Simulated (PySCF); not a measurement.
# From one method to the next for PtH3 (quartet), part 2 of 2

PySCF 2.14.0; each run moves one setting of the base script, with the edits that it forces. The steps go on from the part before.

## (3) Pw91 (ROKS)

Edit 1 changes functional: none (Hartree–Fock) → pw91; SCF type: ROHF → ROKS; step after the SCF: casci → analyze.

File input.py:

```python
from pyscf import gto, dft

mol = gto.M(
    atom='Pt 0 0 -0.0134; H 0 0 1.6755; H 1.473 0 0.6154; H -1.473 0 0.6154',
    basis='def2-tzvp',
    ecp={'Pt': 'def2-tzvp'},
    charge=0,
    spin=3,
    verbose=4,
)
mf = dft.ROKS(mol, xc='pw91')
mf.level_shift = 0.3
mf = mf.newton()
mf.kernel()
mf.mulliken_pop()
mf.dip_moment()
print('orbital energies (hartree):', mf.mo_energy[..., max(0, mol.nelec[1]-3):mol.nelec[0]+3].round(4))
```

Run with:

```console
OMP_NUM_THREADS=1 python input.py
```

The program printed:

```text
[... 22 set-up lines left out, the same as in an earlier log ...]
******** <class 'pyscf.soscf.newton_ah.SecondOrderROKS'> ********
method = SecondOrderROKS
[... 13 set-up lines left out, the same as in an earlier log ...]
XC library pyscf.dft.libxc version 7.0.0
    S. Lehtola, C. Steigemann, M. J.T. Oliveira, and M. A.L. Marques.,  SoftwareX 7, 1–5 (2018)
XC functionals = pw91
    J. P. Perdew. In P. Ziesche and H. Eschrig, editors, Proceedings of the 75. WE-Heraeus-Seminar and 21st Annual International Symposium on Electronic Structure of Solids, 11. Berlin, 1991. Akademie Verlag.
    J. P. Perdew, J. A. Chevary, S. H. Vosko, K. A. Jackson, M. R. Pederson, D. J. Singh, and C. Fiolhais.,  Phys. Rev. B 46, 6671 (1992)
    J. P. Perdew, J. A. Chevary, S. H. Vosko, K. A. Jackson, M. R. Pederson, D. J. Singh, and C. Fiolhais.,  Phys. Rev. B 48, 4978 (1993)
    J. P. Perdew. In P. Ziesche and H. Eschrig, editors, Proceedings of the 75. WE-Heraeus-Seminar and 21st Annual International Symposium on Electronic Structure of Solids, 11. Berlin, 1991. Akademie Verlag.
    J. P. Perdew, J. A. Chevary, S. H. Vosko, K. A. Jackson, M. R. Pederson, D. J. Singh, and C. Fiolhais.,  Phys. Rev. B 46, 6671 (1992)
    J. P. Perdew, J. A. Chevary, S. H. Vosko, K. A. Jackson, M. R. Pederson, D. J. Singh, and C. Fiolhais.,  Phys. Rev. B 48, 4978 (1993)
radial grids:
    Treutler-Ahlrichs [JCP 102, 346 (1995); DOI:10.1063/1.469408] (M4) radial grids
[... 1 set-up line left out, the same as in an earlier log ...]
becke partition: Becke, JCP 88, 2547 (1988); DOI:10.1063/1.454033
pruning grids: <function nwchem_prune>
grids dens level: 3
symmetrized grids: False
atomic radii adjust function: <function treutler_atomic_radii_adjust>
small_rho_cutoff = 0
******** <class 'pyscf.dft.roks.ROKS'> Newton solver flags ********
[... 18 set-up lines left out, the same as in an earlier log ...]
tot grids = 53736
  HOMO = -0.462426566367496  LUMO = -0.332553292701498  gap/eV = 3.53403
Initial guess E= -120.712969252187  |g|= 1.17465
macro= 0  E= -121.030574875509  delta_E= -0.317606  |g|= 0.775719  3 KF 15 JK
macro= 1  E= -121.080746825643  delta_E= -0.050172  |g|= 0.751277  2 KF 8 JK
macro= 2  E= -121.081855745002  delta_E= -0.00110892  |g|= 0.000253715  3 KF 12 JK
macro= 3  E= -121.081855745105  delta_E= -1.02716e-10  |g|= 1.80562e-05  1 KF 3 JK
Canonicalize SCF orbitals
macro X = 4  E=-121.081855745105  |g|= 1.80562e-05  total 10 KF 43 JK
converged SCF energy = -121.081855745105
 ** Mulliken pop  **
pop of  0 Pt 5s           0.03339
pop of  0 Pt 6s          -0.46459
pop of  0 Pt 7s           1.81538
pop of  0 Pt 8s           0.63055
pop of  0 Pt 9s           0.80276
pop of  0 Pt 10s          0.21473
pop of  0 Pt 5px          0.88938
pop of  0 Pt 5py          0.87414
pop of  0 Pt 5pz          0.88796
pop of  0 Pt 6px          0.97004
pop of  0 Pt 6py          0.97550
pop of  0 Pt 6pz          0.97176
pop of  0 Pt 7px          0.23842
pop of  0 Pt 7py          0.15021
pop of  0 Pt 7pz          0.23048
pop of  0 Pt 8px          0.11433
pop of  0 Pt 8py          0.00085
pop of  0 Pt 8pz          0.25058
pop of  0 Pt 5dxy         1.27282
pop of  0 Pt 5dyz         1.27962
pop of  0 Pt 5dz^2        0.94941
pop of  0 Pt 5dxz         1.00992
pop of  0 Pt 5dx2-y2      0.79355
pop of  0 Pt 6dxy         0.59003
pop of  0 Pt 6dyz         0.58609
pop of  0 Pt 6dz^2        0.47277
pop of  0 Pt 6dxz         0.49289
pop of  0 Pt 6dx2-y2      0.39992
pop of  0 Pt 7dxy         0.12857
pop of  0 Pt 7dyz         0.12812
pop of  0 Pt 7dz^2        0.08216
pop of  0 Pt 7dxz         0.09114
pop of  0 Pt 7dx2-y2      0.07082
pop of  0 Pt 5f-3         0.00001
pop of  0 Pt 5f-2         0.00004
pop of  0 Pt 5f-1         0.00003
pop of  0 Pt 5f+0         0.00298
pop of  0 Pt 5f+1         0.00009
pop of  0 Pt 5f+2         0.00181
pop of  0 Pt 5f+3         0.00251
pop of  1 H 1s            0.21035
pop of  1 H 2s            0.51820
pop of  1 H 3s            0.30969
pop of  1 H 2px           0.00512
pop of  1 H 2py           0.00361
pop of  1 H 2pz           0.00948
pop of  2 H 1s            0.22002
pop of  2 H 2s            0.50412
pop of  2 H 3s            0.25552
pop of  2 H 2px           0.01017
pop of  2 H 2py           0.00518
pop of  2 H 2pz           0.00620
pop of  3 H 1s            0.22002
pop of  3 H 2s            0.50412
pop of  3 H 3s            0.25552
pop of  3 H 2px           0.01017
pop of  3 H 2py           0.00518
pop of  3 H 2pz           0.00620
 ** Mulliken atomic charges  **
charge of    0Pt =      0.05884
charge of    1H =     -0.05644
charge of    2H =     -0.00120
charge of    3H =     -0.00120
Dipole moment(X, Y, Z, Debye):  0.00000,  0.00000,  0.40762
orbital energies (hartree): [-0.3767 -0.3202 -0.3119 -0.3037 -0.2058 -0.1322 -0.0556 -0.0137  0.0592]
```

Run time: 17 s. Hardware: 1 thread of Arm Neoverse N1, shared host; peak memory 0.3 GiB.

Result: E(SCF) = -121.081856 Eh, 4 macro-iterations, μ = 0.41 D.

## (4) Mn15l (ROKS)

Edit 2 changes functional: none (Hartree–Fock) → mn15l; SCF type: ROHF → ROKS; step after the SCF: casci → analyze.

File input.py:

```python
from pyscf import gto, dft

mol = gto.M(
    atom='Pt 0 0 -0.0134; H 0 0 1.6755; H 1.473 0 0.6154; H -1.473 0 0.6154',
    basis='def2-tzvp',
    ecp={'Pt': 'def2-tzvp'},
    charge=0,
    spin=3,
    verbose=4,
)
mf = dft.ROKS(mol, xc='mn15l')
mf.level_shift = 0.3
mf = mf.newton()
mf.kernel()
mf.mulliken_pop()
mf.dip_moment()
print('orbital energies (hartree):', mf.mo_energy[..., max(0, mol.nelec[1]-3):mol.nelec[0]+3].round(4))
```

Run with:

```console
OMP_NUM_THREADS=1 python input.py
```

The program printed:

```text
[... 39 set-up lines left out, the same as in an earlier log ...]
XC functionals = mn15l
    H. S. Yu, X. He, and D. G. Truhlar.,  J. Chem. Theory Comput. 12, 1280-1293 (2016)
    H. S. Yu, X. He, and D. G. Truhlar.,  J. Chem. Theory Comput. 12, 1280-1293 (2016)
[... 29 set-up lines left out, the same as in an earlier log ...]
  HOMO = -0.449781690072302  LUMO = -0.31709378030447  gap/eV = 3.61062
Initial guess E= -120.226886101294  |g|= 1.09954
macro= 0  E= -120.516175862349  delta_E= -0.28929  |g|= 0.70157  3 KF 15 JK
macro= 1  E= -120.544102355408  delta_E= -0.0279265  |g|= 0.0284316  3 KF 10 JK
macro= 2  E= -120.544113012423  delta_E= -1.0657e-05  |g|= 1.74816e-05  3 KF 10 JK
macro= 3  E= -120.544113012423  delta_E= -3.12639e-13  |g|= 8.39277e-06  1 KF 2 JK
Canonicalize SCF orbitals
macro X = 4  E=-120.544113012423  |g|= 8.39277e-06  total 11 KF 42 JK
converged SCF energy = -120.544113012423
 ** Mulliken pop  **
pop of  0 Pt 5s           0.03251
pop of  0 Pt 6s          -0.45241
pop of  0 Pt 7s           1.73579
pop of  0 Pt 8s           0.70544
pop of  0 Pt 9s           0.76676
pop of  0 Pt 10s          0.19659
pop of  0 Pt 5px          0.87655
pop of  0 Pt 5py          0.86106
pop of  0 Pt 5pz          0.87496
pop of  0 Pt 6px          0.96577
pop of  0 Pt 6py          0.97327
pop of  0 Pt 6pz          0.96695
pop of  0 Pt 7px          0.26058
pop of  0 Pt 7py          0.16570
pop of  0 Pt 7pz          0.25576
pop of  0 Pt 8px          0.11165
pop of  0 Pt 8py          0.00029
pop of  0 Pt 8pz          0.25477
pop of  0 Pt 5dxy         1.28852
pop of  0 Pt 5dyz         1.29438
pop of  0 Pt 5dz^2        0.94227
pop of  0 Pt 5dxz         1.00004
pop of  0 Pt 5dx2-y2      0.78107
pop of  0 Pt 6dxy         0.57535
pop of  0 Pt 6dyz         0.57325
pop of  0 Pt 6dz^2        0.45763
pop of  0 Pt 6dxz         0.47346
pop of  0 Pt 6dx2-y2      0.38807
pop of  0 Pt 7dxy         0.12833
pop of  0 Pt 7dyz         0.12732
pop of  0 Pt 7dz^2        0.08146
pop of  0 Pt 7dxz         0.08809
pop of  0 Pt 7dx2-y2      0.06940
pop of  0 Pt 5f-3         0.00003
pop of  0 Pt 5f-2         0.00004
pop of  0 Pt 5f-1         0.00002
pop of  0 Pt 5f+0         0.00338
pop of  0 Pt 5f+1         0.00002
pop of  0 Pt 5f+2         0.00212
pop of  0 Pt 5f+3         0.00277
pop of  1 H 1s            0.20738
pop of  1 H 2s            0.54120
pop of  1 H 3s            0.32805
pop of  1 H 2px           0.00437
pop of  1 H 2py           0.00307
pop of  1 H 2pz           0.00931
pop of  2 H 1s            0.21635
pop of  2 H 2s            0.52591
pop of  2 H 3s            0.27544
pop of  2 H 2px           0.01054
pop of  2 H 2py           0.00468
pop of  2 H 2pz           0.00589
pop of  3 H 1s            0.21635
pop of  3 H 2s            0.52591
pop of  3 H 3s            0.27544
pop of  3 H 2px           0.01054
pop of  3 H 2py           0.00468
pop of  3 H 2pz           0.00589
 ** Mulliken atomic charges  **
charge of    0Pt =      0.17097
charge of    1H =     -0.09338
charge of    2H =     -0.03880
charge of    3H =     -0.03880
Dipole moment(X, Y, Z, Debye):  0.00000,  0.00000,  0.32545
orbital energies (hartree): [-0.3967 -0.3381 -0.3314 -0.2974 -0.2083 -0.1271 -0.0426 -0.0023  0.0721]
```

It took 41 s on 1 thread of Arm Neoverse N1, shared host; peak memory 0.36 GiB.

Result: E(SCF) = -120.544113 Eh, 4 macro-iterations, μ = 0.33 D.

## (5) Side by side

What follows sums up all 2 parts.

```csv
run,E(SCF) (hartree),from base (eV),cycles,SCF dipole (D)
base,-120.001838,0,4 macro,0.07
pw91 (ROKS),-121.081856,not comparable,4 macro,0.41
mn15l (ROKS),-120.544113,not comparable,4 macro,0.33
```

Wall time on 1 thread of Arm Neoverse N1, shared host, start-up included: base 2.7 s; pw91 (ROKS) 17 s; mn15l (ROKS) 41 s.

**Reading.** Total energies of different functionals can't be compared with each other; differences within one functional can. The dearest run is “mn15l (ROKS)”, at 41 s against 2.7 s.
